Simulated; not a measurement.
# Lu2Mo2C3 (C2/m): melt, quench and glass, part 3 of 4

What does a liquid and a glass of the formula of Lu2Mo2C3 (C2/m) look like? Random packing, a short run at 2760 K, a quench and a relaxation.

DFT PBE, scalar-relativistic, plane waves, PAW. Earlier steps stand in the parts before.

## Step 12: Snapshots as a file

Positions (Å) and forces (eV/Å):

```xyz
21
Lattice="6.986 0.000 0.000 0.000 6.986 0.000 0.000 0.000 6.986" Properties=species:S:1:pos:R:3:forces:R:3 pbc="T T T" time_fs=96.0 T=2151 dE=-0.5581
C     0.949    0.074    1.931    0.631    1.082    0.458
C     2.898    6.549    4.345   -0.796    1.321   -1.130
C     0.470    5.420    5.558    0.276    1.927    0.299
C     7.438    4.056    1.026   -1.715    0.326    2.999
C     6.013    1.982    6.377   -0.734    0.421   -0.197
C     4.705    3.038    2.135   -2.932   -0.455    0.027
C     3.889    1.672    2.040    1.947    1.880    2.144
C     4.450    5.993   -0.058    1.084   -1.278    1.452
C     0.586    2.556    4.170    1.751   -1.365   -0.281
Lu    0.893    5.054    3.271   -0.268    0.304    1.890
Lu    2.742    0.618    0.287   -0.528    1.041   -1.669
Lu    4.300    6.294    2.356    0.941   -0.405    0.703
Lu    2.644    3.703    1.396   -0.739   -0.996    0.026
Lu    6.520    2.086    2.187    2.791   -2.381   -0.418
Lu    4.153    2.756    4.524    0.555    0.438    0.327
Mo    6.866    6.089    0.667   -0.487   -0.863   -2.706
Mo    0.417    0.917    5.429   -1.507   -0.381   -1.243
Mo    2.195    1.102    3.197   -1.454   -0.138    0.256
Mo    0.585    3.554    6.155    0.670   -0.139   -2.482
Mo    2.893    5.344    5.818    1.324   -0.979   -0.222
Mo    5.314    3.769    0.222   -0.808    0.640   -0.233
21
Lattice="6.986 0.000 0.000 0.000 6.986 0.000 0.000 0.000 6.986" Properties=species:S:1:pos:R:3:forces:R:3 pbc="T T T" time_fs=192.0 T=2441 dE=-1.8009
C     0.976    0.102    1.807    1.048   -1.391    0.800
C     3.449    6.872    4.846   -0.354    1.081   -2.558
C     1.047    5.453    5.890   -1.342    1.753    0.337
C     7.013    3.848    1.373    0.996    1.059   -0.072
C     5.960    2.473    6.170    1.712   -2.445   -1.125
C     4.695    2.875    2.327   -2.454    1.058   -1.975
C     3.751    1.887    1.769    1.463    0.551    1.403
C     4.756    5.645    0.128    0.016    2.803    0.135
C     1.416    2.553    4.302   -0.169    0.090   -0.255
Lu    0.733    5.255    3.456   -0.594   -0.321    0.929
Lu    2.806    0.627   -0.145   -1.156    0.641    2.609
Lu    4.364    6.225    2.700    0.146   -0.609   -0.003
Lu    2.472    3.899    1.585   -1.108   -2.071   -0.353
Lu    6.497    1.766    2.350    1.969    0.125   -0.772
Lu    4.506    2.698    4.550   -2.760   -0.271   -0.015
Mo    6.865    5.757    0.689    1.184    1.993   -1.230
Mo    0.076    0.872    5.338    0.158    0.830   -0.091
Mo    2.171    0.918    3.500   -0.428   -0.375   -0.070
Mo    0.752    3.479    5.983    0.063   -0.829    1.040
Mo    3.210    5.156    5.797    1.114    0.102   -1.081
Mo    5.055    3.786    0.325    0.496   -3.776    2.346
21
Lattice="6.986 0.000 0.000 0.000 6.986 0.000 0.000 0.000 6.986" Properties=species:S:1:pos:R:3:forces:R:3 pbc="T T T" time_fs=288.0 T=1100 dE=-1.5365
C     1.339   -0.512    2.010    0.557    2.407    0.313
C     3.459    7.410    4.907    0.492   -1.304   -2.629
C     0.431    5.604    5.485   -0.371    1.530    0.387
C     7.165    3.729    1.110   -0.326    1.004   -0.992
C     6.249    2.159    6.583   -1.038   -0.281   -1.491
C     4.519    3.076    2.033    1.878    0.344   -0.950
C     3.599    2.237    2.491   -1.207   -3.154    1.197
C     4.793    6.018    0.556    0.367   -0.308   -1.570
C     0.951    2.396    4.114   -0.888    0.383    0.842
Lu    0.729    4.805    3.407   -0.775    0.889    1.121
Lu    3.021    0.576   -0.057    0.189    0.966    3.076
Lu    4.509    6.129    2.809   -0.434   -0.272    1.202
Lu    2.357    3.798    1.577    1.159    1.152   -1.916
Lu    6.783    1.598    2.015   -0.564    0.671   -0.765
Lu    4.909    2.709    4.425   -0.675   -0.120    1.374
Mo    7.006    5.833    0.568   -0.884   -0.155    0.324
Mo   -0.064    0.815    5.429    1.343    0.327   -0.419
Mo    2.284    1.032    3.392    0.318   -1.318   -0.336
Mo    0.841    3.778    6.031   -0.199   -3.078   -0.798
Mo    3.476    5.176    5.674    0.000   -0.412   -0.223
Mo    5.103    3.811    0.218    1.057    0.729    2.252
21
Lattice="6.986 0.000 0.000 0.000 6.986 0.000 0.000 0.000 6.986" Properties=species:S:1:pos:R:3:forces:R:3 pbc="T T T" time_fs=384.0 T=837 dE=-2.5675
C     1.141   -0.286    2.237    0.737    0.014   -0.556
C     3.357    6.949    4.907   -0.366   -0.375   -0.293
C     0.104    5.663    5.649    0.757   -0.554   -0.482
C     7.311    4.000    0.944    0.443   -0.687    2.180
C     5.721    1.794    6.712    0.331    0.121   -1.625
C     4.726    2.478    1.781   -1.408    0.814    1.739
C     3.739    1.798    2.436    0.106    0.183   -0.322
C     4.612    5.944    0.602   -0.717    0.235    0.749
C     0.834    2.233    4.276   -0.198    0.560    0.076
Lu    0.683    4.868    3.449   -0.298    0.481    1.129
Lu    3.036    0.739    0.143    0.924   -0.933   -0.235
Lu    4.447    6.068    2.951    0.081    0.471   -0.025
Lu    2.525    3.754    1.494    1.856   -0.153    0.710
Lu    6.892    1.639    1.918    0.029    2.537   -0.242
Lu    4.829    2.540    4.544   -0.624    0.122    0.279
Mo    6.796    5.998    0.630    1.208    0.193    0.284
Mo   -0.047    0.951    5.567   -0.197   -1.024   -0.022
Mo    2.272    0.939    3.459    0.137   -0.525   -0.020
Mo    1.011    3.654    6.067   -0.604    1.234   -1.183
Mo    3.699    5.004    5.870   -1.848    1.376   -0.842
Mo    5.324    3.949    0.448   -0.349   -4.090   -1.302
21
Lattice="6.986 0.000 0.000 0.000 6.986 0.000 0.000 0.000 6.986" Properties=species:S:1:pos:R:3:forces:R:3 pbc="T T T" time_fs=480.0 T=444 dE=-5.0749
C     1.279   -0.177    2.289   -0.658   -0.743   -0.222
C     3.405    7.007    4.948   -0.600   -0.195    0.462
C     0.661    5.665    5.877    0.165    0.300   -0.850
C     7.380    3.944    1.249    0.440    0.044    0.056
C     5.762    1.281    6.692   -1.029    0.804    1.423
C     4.693    2.557    2.006    0.975    0.380   -0.213
C     3.699    1.874    2.557   -0.727   -0.613    0.266
C     4.308    5.568    0.766    0.097   -0.065   -0.672
C     0.500    2.413    4.426    0.181   -0.754   -0.568
Lu    0.664    4.904    3.612    0.062    0.737   -0.390
Lu    3.376    0.645    0.381    0.205   -0.180   -0.849
Lu    4.528    6.067    2.967    0.347    0.050    1.281
Lu    2.762    3.784    1.438   -0.789    1.207    0.455
Lu    6.909    1.849    1.961    0.014   -0.547    0.293
Lu    4.589    2.340    4.687    0.786    0.410    0.610
Mo    6.850    5.852    0.720   -0.329    1.762    1.222
Mo   -0.035    0.726    5.441    1.268   -1.026   -1.617
Mo    2.236    0.986    3.544   -0.251    0.050    0.175
Mo    0.769    3.644    6.136    0.420   -0.213    0.078
Mo    3.564    5.145    5.801    0.325    0.352    0.117
Mo    5.390    3.737    0.402   -0.901   -1.759   -1.057
```

## Step 13: Relaxing the quenched cell, volume free

Contents of input.yaml:

```yaml
crystal:
  lattice:
    - [6.9857949224, 0.0, 0.0]
    - [0.0, 6.9857949224, 0.0]
    - [0.0, 0.0, 6.9857949224]
  atoms:
    - { symbol: C, position: [0.1830185213, 0.9746035064, 0.3276520725] }
    - { symbol: C, position: [0.487395587, 0.0030760776, 0.7082655738] }
    - { symbol: C, position: [0.0946644303, 0.8109933644, 0.8412571054] }
    - { symbol: C, position: [0.0564292504, 0.5645692743, 0.1787488872] }
    - { symbol: C, position: [0.824870864, 0.1833517925, 0.9578762006] }
    - { symbol: C, position: [0.6717931343, 0.3660399459, 0.2871491959] }
    - { symbol: C, position: [0.5295050912, 0.2683235517, 0.3660630022] }
    - { symbol: C, position: [0.6167135211, 0.797092949, 0.1096887025] }
    - { symbol: C, position: [0.0715813387, 0.345434741, 0.6335575731] }
    - { symbol: Lu, position: [0.0950622757, 0.702030936, 0.5170255067] }
    - { symbol: Lu, position: [0.4833147061, 0.0923657013, 0.0545041756] }
    - { symbol: Lu, position: [0.6482188254, 0.8685160288, 0.4247518439] }
    - { symbol: Lu, position: [0.3953951346, 0.5417171029, 0.205845819] }
    - { symbol: Lu, position: [0.9890666285, 0.2646960594, 0.2806963544] }
    - { symbol: Lu, position: [0.6568770858, 0.3350227041, 0.6709144998] }
    - { symbol: Mo, position: [0.9806226903, 0.8377499008, 0.1030374687] }
    - { symbol: Mo, position: [0.9950408192, 0.1038607439, 0.7788879531] }
    - { symbol: Mo, position: [0.3200715211, 0.1412142495, 0.5073498549] }
    - { symbol: Mo, position: [0.1101029809, 0.5216419356, 0.8783711306] }
    - { symbol: Mo, position: [0.5101142966, 0.7364768527, 0.8304694545] }
    - { symbol: Mo, position: [0.7715422082, 0.5349967875, 0.0575078439] }
basis:
  ecutwfc: 420
kpoints:
  mp_grid: { grid: [1, 1, 1] }
hamiltonian:
  xc: pbe
scf:
  occupations: { method: gaussian, width: 0.05 }
output:
  forces: true
  stress: true
  eigenvalues: true
relax:
  adjacent_minimum: "off"
  f_tol: 0.05
  max_steps: 45
  cell: { stress_tol: 0.3, fix: [shape] }
```

The run is started by

```sh
$ dft run input.yaml --threads 8 --pin off --max-ram 14336MiB --backend cpu --events-out ev --progress --plain --runs-dir out
```

Output (excerpt; [...] marks lines left out):

```text
Warning: RAYON_NUM_THREADS=8 ignored (pool sized by the plan → 8); use --threads N
[...]
[... 5 set-up lines as earlier in the session ...]
[...]
Crystal: 21 atoms, lattice volume = 340.916 Å³
[...]
relax step   5: F+E_penalty+E_count = -120387.50453398 eV  Δ(F+E_penalty+E_count) = -8.220e-2 eV  max|allowed force component| = 4.112e-1 eV/Å  Δτ_max = 0.0749 Å  P = -0.354 GPa  Ω = 319.656 Å³  energy of the carried Pulay correction = +2.297e-2 eV  fix = [alpha, beta, gamma, b/a, c/a]  [...]
relax step   6: F+E_penalty+E_count = -120387.54878456 eV  Δ(F+E_penalty+E_count) = -4.425e-2 eV  max|allowed force component| = 3.032e-1 eV/Å  Δτ_max = 0.0871 Å  P = -0.491 GPa  Ω = 319.507 Å³  energy of the carried Pulay correction = +2.314e-2 eV  fix = [alpha, beta, gamma, b/a, c/a]  [...]
```

## Step 14: The output, continued: the quenched cell relaxed, volume free

The log, continued:

```text
relax step   7: F+E_penalty+E_count = -120387.28761687 eV  Δ(F+E_penalty+E_count) = +2.612e-1 eV  max|allowed force component| = 9.427e-1 eV/Å  Δτ_max = 0.1980 Å  P = +1.712 GPa  Ω = 312.820 Å³  energy of the carried Pulay correction = +3.068e-2 eV  fix = [alpha, beta, gamma, b/a, c/a]  (10 SCF iters, dr2 threshold 2.10e-6 eV, rejected (line search))
relax step   8: F+E_penalty+E_count = -120387.58704963 eV  Δ(F+E_penalty+E_count) = -3.827e-2 eV  max|allowed force component| = 1.077e-1 eV/Å  Δτ_max = 0.0563 Å  P = +0.098 GPa  Ω = 317.885 Å³  energy of the carried Pulay correction = +2.496e-2 eV  fix = [alpha, beta, gamma, b/a, c/a]  reactions: b/a -3.877, c/a +3.608 GPa; alpha +1.740, beta +2.409, gamma -0.393 GPa/rad  (13 SCF iters, accepted)
relax step   9: F+E_penalty+E_count = -120387.59109850 eV  Δ(F+E_penalty+E_count) = -4.049e-3 eV  max|allowed force component| = 6.189e-2 eV/Å  Δτ_max = 0.0185 Å  P = +0.062 GPa  Ω = 317.705 Å³  energy of the carried Pulay correction = +2.516e-2 eV  fix = [alpha, beta, gamma, b/a, c/a]  reactions: b/a -3.943, c/a +3.659 GPa; alpha +1.725, beta +2.276, gamma -0.475 GPa/rad  (8 SCF iters, dr2 threshold 7.25e-7 eV, accepted)
relax step  10: F+E_penalty+E_count = -120387.56987858 eV  Δ(F+E_penalty+E_count) = +2.122e-2 eV  max|allowed force component| = 2.810e-1 eV/Å  Δτ_max = 0.0809 Å  P = -0.147 GPa  Ω = 317.790 Å³  energy of the carried Pulay correction = +2.506e-2 eV  fix = [alpha, beta, gamma, b/a, c/a]  (9 SCF iters, dr2 threshold 2.39e-7 eV, rejected (line search))
relax step  11: F+E_penalty+E_count = -120387.59421967 eV  Δ(F+E_penalty+E_count) = -3.121e-3 eV  max|allowed force component| = 3.162e-2 eV/Å  Δτ_max = 0.0255 Å  P = -0.005 GPa  Ω = 317.692 Å³  energy of the carried Pulay correction = +2.517e-2 eV  fix = [alpha, beta, gamma, b/a, c/a]  reactions: b/a -3.948, c/a +3.562 GPa; alpha +1.793, beta +2.190, gamma -0.502 GPa/rad  (12 SCF iters, accepted)
Initial wavefunctions: pseudopotential atomic-orbital guess (no wavefunctions were taken with the density)
iter 1 solved again at ethr=6.88e-7 eV; its pass at ethr=3.10e-3 eV (dr2=1.86e-3 eV) is discarded
SCF iter   1: F=—  HF=-120387.575722 eV  |F-HF|=—  |Δ(HF+E_count)|=         —  Δρ=1.94e-4  dr2=2.10e-5  ethr=6.88e-7  ⟨swp⟩=4.0  Hψ=1301  notcnv=0
preconditioner: auto → Resta (q_TF=auto, 2.655 Å⁻¹)  ε∞=9.4  [insulator: Δε(μ)=0.510 eV  Ē_g=10.412 eV  σ=0.050 eV  W_gap=1.00  n_scr=92 (ndim 8)  ℏωp=30.2 eV  f_vac=0.003  D(μ)=0.00/eV (n_scr^D=0)  ε∞_Penn≈9.4]
SCF iter   2: F=—  HF=-120387.575731 eV  |F-HF|=—  |Δ(HF+E_count)|=   9.41e-6  Δρ=1.05e-4  dr2=6.50e-6  ethr=7.77e-9  ⟨swp⟩=3.0  Hψ=303  notcnv=0
SCF iter   3: F=—  HF=-120387.575740 eV  |F-HF|=—  |Δ(HF+E_count)|=   8.53e-6  Δρ=4.99e-5  dr2=9.90e-7  ethr=2.41e-9  ⟨swp⟩=2.0  Hψ=291  notcnv=0
SCF iter   4: F=—  HF=-120387.575742 eV  |F-HF|=—  |Δ(HF+E_count)|=   2.51e-6  Δρ=8.97e-6  dr2=8.73e-8  ethr=3.67e-10  ⟨swp⟩=3.0  Hψ=411  notcnv=0
SCF iter   5: F=—  HF=-120387.575742 eV  |F-HF|=—  |Δ(HF+E_count)|=   8.82e-8  Δρ=2.27e-6  dr2=1.00e-8  ethr=3.23e-11  ⟨swp⟩=3.0  Hψ=298  notcnv=0
SCF iter   6: F=-120387.575742 eV  HF=-120387.575742 eV  |F-HF|=6.40e-10  |Δ(HF+E_count)|=   8.88e-9  Δρ=1.12e-6  dr2=2.53e-9  ethr=2.80e-12  ⟨swp⟩=9.0  Hψ=912  notcnv=0
SCF 12 converged in 6 iterations: F = -120387.575742 eV  dr2 = 2.53e-9
relax step  12: F+E_penalty+E_count = -120387.57574216 eV  Δ(F+E_penalty+E_count) = +1.848e-2 eV  max|allowed force component| = 3.193e-2 eV/Å  Δτ_max = 0.0000 Å  P = -0.082 GPa  Ω = 317.692 Å³  fix = [alpha, beta, gamma, b/a, c/a]  reactions: b/a -3.946, c/a +3.564 GPa; alpha +1.795, beta +2.188, gamma -0.501 GPa/rad  stress off target by 8.16e-2 GPa on what of the cell is left free  SCF on the basis re-selected at this cell (its energy is not comparable with the rows above)  (6 SCF iters)
basis re-selected at this cell: Δ(F+E_penalty+E_count) = +1.848e-2 eV, ΔP = -0.076 GPa vs the last step (what re-selecting the basis moved, of the pressure what is left beyond the Pulay correction that the steps carried, after the strain that the cell walked since its last selection, with what the two solves' SCF thresholds leave and, on support functions, any second-order correction that the steps lacked; it is no measure of the basis error at this ecutwfc). This SCF's stress stands 8.16e-2 GPa from its target on what of the cell is left free (relax.cell.stress_tol is 3.00e-1 GPa) and its largest allowed force component is 3.19e-2 eV/Å (relax.f_tol is 5.00e-2 eV/Å): within both
SCF converged after 6 iterations
Free energy (F): -120387.575742 eV
Harris-Foulkes:  -120387.575742 eV  (|F-HF|=6.40e-10)
Internal energy: -120387.575742 eV  (E = F + TS)
E sigma→0 (E₀):  -120387.575742 eV
Fermi energy:    15.535069 eV
--- Per-component energies (eV) ---
  E_band       = -199.915229
  E_kinetic    = 5963.620726
  E_local      = -47947.537500  (includes V_loc(G=0)·N_el)
  E_nonlocal   = 4548.830194
  E_hartree    = 19754.147656
  E_xc         = -2849.493127
  E_vxc        = -3469.174650  (∫ρ·V_xc dr)
  E_paw        = -64339.429572  (= ΣΔE_a)
  E_vpaw       = 1196.062059  (= ΣTr[D̂ρ^β])
  E_aug_tail   = 0.000508  (compensation charges beyond the density's cutoff)
  E_ewald      = -35517.714627
  E_smearing   = -0.000000  (= −TS)
  E_closure    = 0.000000  (closes the sum)
  Σ components = -120387.575742   (vs F -120387.575742, Δ=0.00e0)
--- Forces (eV/Å), atoms counted from 1 ---
  atom   1  C     -0.01909003     0.00582912     0.01481907
  atom   2  C      0.01296198     0.02823096     0.00234106
  atom   3  C      0.00448187    -0.00060705    -0.01395931
  atom   4  C     -0.00572879    -0.00439383     0.00789387
  atom   5  C     -0.00334130     0.01983389    -0.01745457
  atom   6  C      0.00800507     0.02025513    -0.03192650
  atom   7  C     -0.02022942    -0.00938975     0.00510239
  atom   8  C     -0.00255850    -0.00918393    -0.00898971
  atom   9  C     -0.00738257     0.00312877     0.02133989
  atom  10  Lu    -0.00495586    -0.00672482     0.01144976
  atom  11  Lu    -0.00781062     0.00842633     0.00055582
  atom  12  Lu     0.01577292     0.00522619    -0.00087506
  atom  13  Lu     0.02384520    -0.01598701    -0.01634348
  atom  14  Lu     0.00712415    -0.00665661     0.00260997
  atom  15  Lu     0.00382506    -0.00523003     0.00185063
  atom  16  Mo    -0.00840081    -0.01535761    -0.00440339
  atom  17  Mo    -0.00378491    -0.00160429     0.00914163
  atom  18  Mo     0.02501893    -0.01059582     0.00471859
  atom  19  Mo    -0.01377562    -0.00823960    -0.01365181
  atom  20  Mo    -0.00399056     0.00622258     0.00676395
  atom  21  Mo     0.00001628    -0.00318231     0.01902169
  max |Σ_I F_I| component: 4.49e-6 eV/Å
--- Stress (GPa, compression-positive) ---
        0.299749       0.501247      -2.188248
        0.501247      -4.027152      -1.795107
       -2.188248      -1.795107       3.482738
  P = ⅓ Tr σ = -0.0816 GPa (-0.816 kbar)
--- Band table (eV) ---
  k-point 0: bands = ["-45.8336", "-45.8073", "-45.7717", "-45.3978", "-45.2571", "-45.1711", "-40.2542", "-40.1841", "-40.0810", "-40.0491", "-40.0167", "-39.5844", "-20.1903", "-20.1708", "-20.0767", "-20.0292", "-20.0122", "-19.9477", "-19.9166", "-19.8479", "-19.7694", "-19.7140", "-19.5641", "-19.4786", "-19.4324", "-19.3615", "-19.3538", "-19.2134", "-19.1989", "-19.1148", "-11.3459", "-11.1972", "-11.1179", "-11.0723", "-11.0277", "-10.9506", "-10.9071", "-10.8599", "-10.8441", "-10.8148", "-10.8010", "-10.7291", "-10.7175", "-10.6825", "-10.6051", "-10.4874", "-10.4379", "-10.3620", "0.4707", "3.9118", "5.0245", "5.1394", "5.3299", "5.4770", "5.6707", "5.7365", "7.3878", "9.5314", "9.6799", "10.0419", "10.3318", "10.5249", "10.6915", "10.8095", "10.8176", "10.8563", "10.8775", "10.8870", "10.8948", "10.9072", "10.9282", "10.9311", "10.9441", "10.9546", "10.9935", "10.9988", "11.0064", "11.0196", "11.0361", "11.0509", "11.0587", "11.0623", "11.0691", "11.0722", "11.0798", "11.0911", "11.0930", "11.0987", "11.1099", "11.1209", "11.1219", "11.1233", "11.1346", "11.1386", "11.1408", "11.1518", "11.1673", "11.1908", "11.2556", "11.3326", "11.3458", "11.3879", "11.4561", "11.4899", "11.4968", "11.5420", "11.5473", "11.5510", "11.5950", "11.6764", "11.7531", "11.8168", "11.8767", "11.9538", "12.0966", "12.3185", "12.4160", "12.5808", "12.6444", "12.8798", "12.9902", "13.2605", "13.3271", "13.4523", "13.5966", "13.7595", "13.9632", "14.0451", "14.3055", "14.4854", "14.6119", "14.7488", "14.9485", "15.1278", "15.2799", "15.7903", "15.8834", "16.1188", "16.2264", "16.3869", "16.4405", "16.6616", "16.8293", "16.9763", "17.1396", "17.3059", "17.4269", "17.5637", "17.8128", "17.9311", "18.0887", "18.1301", "18.1846", "18.4097", "18.6452", "18.6742", "18.8555", "19.1360", "19.2327", "19.3668", "19.4970", "19.8542"]
--- Relaxed structure (11 steps of the walk, 9 accepted, 1 SCFs on fresh bases) ---
  F+E_penalty+E_count = -120387.57574216 eV   max|allowed force component| = 3.193e-2 eV/Å   (the final SCF, on the basis selected at the relaxed cell)
  cell:  # Å, volume = 317.6923 Å³
    - [6.823421694401887, 4.630140507743241e-112, -7.904102568891096e-111]
    - [4.630140507743241e-112, 6.823421694401887, -9.655988913066895e-112]
    - [-7.904102568891096e-111, -9.655988913066895e-112, 6.823421694401887]
  atoms:
    - { symbol: C, position: [0.17292326974725902, 0.9593843040771024, 0.31861884556804543] }
    - { symbol: C, position: [0.48705864581652825, 0.01791554341940206, 0.731827393965818] }
    - { symbol: C, position: [0.10946729012568018, 0.793585857503326, 0.8133322777827454] }
    - { symbol: C, position: [0.06328219640587068, 0.5623292453105395, 0.15907833664621468] }
    - { symbol: C, position: [0.8569461130726816, 0.17105162767134027, 0.9760529085604084] }
    - { symbol: C, position: [0.666116092181763, 0.36572110863419055, 0.2983855488746961] }
    - { symbol: C, position: [0.5083415749835944, 0.27478809340557553, 0.3773520067610272] }
    - { symbol: C, position: [0.6440760374343406, 0.8069045863723366, 0.11950220446645372] }
    - { symbol: C, position: [0.05547467019813947, 0.32244266034809405, 0.6185300932570024] }
    - { symbol: Lu, position: [0.05511424382654652, 0.6941481769800562, 0.49240591300935804] }
    - { symbol: Lu, position: [0.508969520396585, 0.10692878047373447, 0.0602388321487192] }
    - { symbol: Lu, position: [0.6566221140458002, 0.8950598618541491, 0.4564940692824746] }
    - { symbol: Lu, position: [0.39090846867202206, 0.5907518901847572, 0.23271982568665103] }
    - { symbol: Lu, position: [0.9907133137222143, 0.2601208092252488, 0.28215612305901583] }
    - { symbol: Lu, position: [0.6737304289639741, 0.34725770960249924, 0.6713639518502343] }
    - { symbol: Mo, position: [0.9702025664109014, 0.8601439357199202, 0.08909311661029584] }
    - { symbol: Mo, position: [0.970696656138141, 0.05887531968609837, 0.7404406815589228] }
    - { symbol: Mo, position: [0.30732078925912015, 0.1376927770211647, 0.5229496870185383] }
    - { symbol: Mo, position: [0.116229117416569, 0.5070897571650995, 0.8648185673274758] }
    - { symbol: Mo, position: [0.5207170297274083, 0.7419535861194981, 0.8405983975742107] }
    - { symbol: Mo, position: [0.76649077215486, 0.519628574525867, 0.05366143729169195] }
```

Wall time 33 s (8 threads of Arm Neoverse N1, shared host); peak memory 0.56 GiB.

Relaxation path:

```
step  energy from step 1 (eV/cell)  largest force component (eV/Å)  pressure (GPa)  volume (Å³)
   1                        0.0000                          1.7620           -3.86       340.92
   2                       -1.1344                          1.3166            1.97       319.51
   3                       -1.5168                          0.8558            0.86       320.56
   4                       -1.7380                          0.4956            0.03       319.88
   5                       -1.8202                          0.4112           -0.35       319.66
   6                       -1.8645                          0.3032           -0.49       319.51
  7x                       -1.6033                          0.9427            1.71       312.82
   8                       -1.9027                          0.1077            0.10       317.89
   9                       -1.9068                          0.0619            0.06       317.70
 10x                       -1.8855                          0.2810           -0.15       317.79
  11                       -1.9099                          0.0316           -0.01       317.69
  12                       -1.8914                          0.0319           -0.08       317.69
```

Step 1 is the start. Step 12 repeats the geometry before on a plane-wave basis chosen anew for that cell, so the energy can jump there without any move; the table keeps such jumps. 2 steps were tried and not accepted (marked x).

| input's cell | before | after | change |
| --- | --- | --- | --- |
| a (Å) | 6.986 | 6.823 | -2.3 % |
| b (Å) | 6.986 | 6.823 | -2.3 % |
| c (Å) | 6.986 | 6.823 | -2.3 % |
| volume (Å³/atom) | 16.23 | 15.13 | -6.8 % |

The atom that moved most is Mo17, by 0.44 Å, apart from the change of the cell.

(Part 3 of 4 ends here.)
